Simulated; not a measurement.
The system is MoRh.

```
Rh Mo
1.0
     2.79543    0.00000    0.00000
    -1.39772    2.42092    0.00000
     0.00000    0.00000    4.43737
Rh Mo
1 1
Cartesian
  0.0000 1.6139 0.0000
  0.0000 0.0000 2.2187
```

The cell comes from a database or a generator and needn't be the stable form of this composition.

- Program: an electronic-structure code
- Task: relaxation of cell and atoms
- Functional: PBE0
- Potentials or basis: built-in PAW
- Cutoff: 420 eV (not typed: the program's choice for these potentials)
- k mesh: 6 × 6 × 3
- Occupations: fermi-dirac, width 0.05 eV
- Spin: no spin polarisation

At the start: volume 15.01 Å³/atom.

Q: Where does the relaxation end?

A: It ends after 5 steps and the volume is 14.32 Å³/atom (-4.6 %); space group P-6m2 (No. 187, to 0.05 Å).

Step by step:
| step | energy change (eV) | largest force (eV/Å) | volume (Å³) |
| --- | --- | --- | --- |
| 1 | 0.0000 | 0.0000 | 30.03 |
| 2 | -0.0591 | 0.0000 | 28.83 |
| 3 | -0.0605 | 0.0000 | 28.63 |
| 4 | -0.0605 | 0.0000 | 28.65 |
| 5 | -0.0598 | 0.0000 | 28.65 |

Final structure:
```
Rh Mo
1.0
     2.74295    0.00000    0.00000
    -1.37148    2.37547    0.00000
     0.00000    0.00000    4.39670
Rh Mo
1 1
Direct
  0.33333 0.66667 0.00000
  0.00000 0.00000 0.50000
```

Caveat: the k mesh is coarse (spacing up to 0.47 Å⁻¹), so the values aren't converged, least of all with exact exchange; the plane-wave basis is chosen anew once the cell has moved, so the energies of steps on either side of that aren't comparable; the PAW data sets come from PBE, with cores solved anew for the run's functional, which leaves a small shift of forces and pressure.

Cost: the PBE0 cell relaxation behind this (2 atoms in its input) took 74 s on one NVIDIA H100 GPU, with 2 threads of AMD EPYC 7R13 (Zen 3). The host was shared, and the program was a development build.
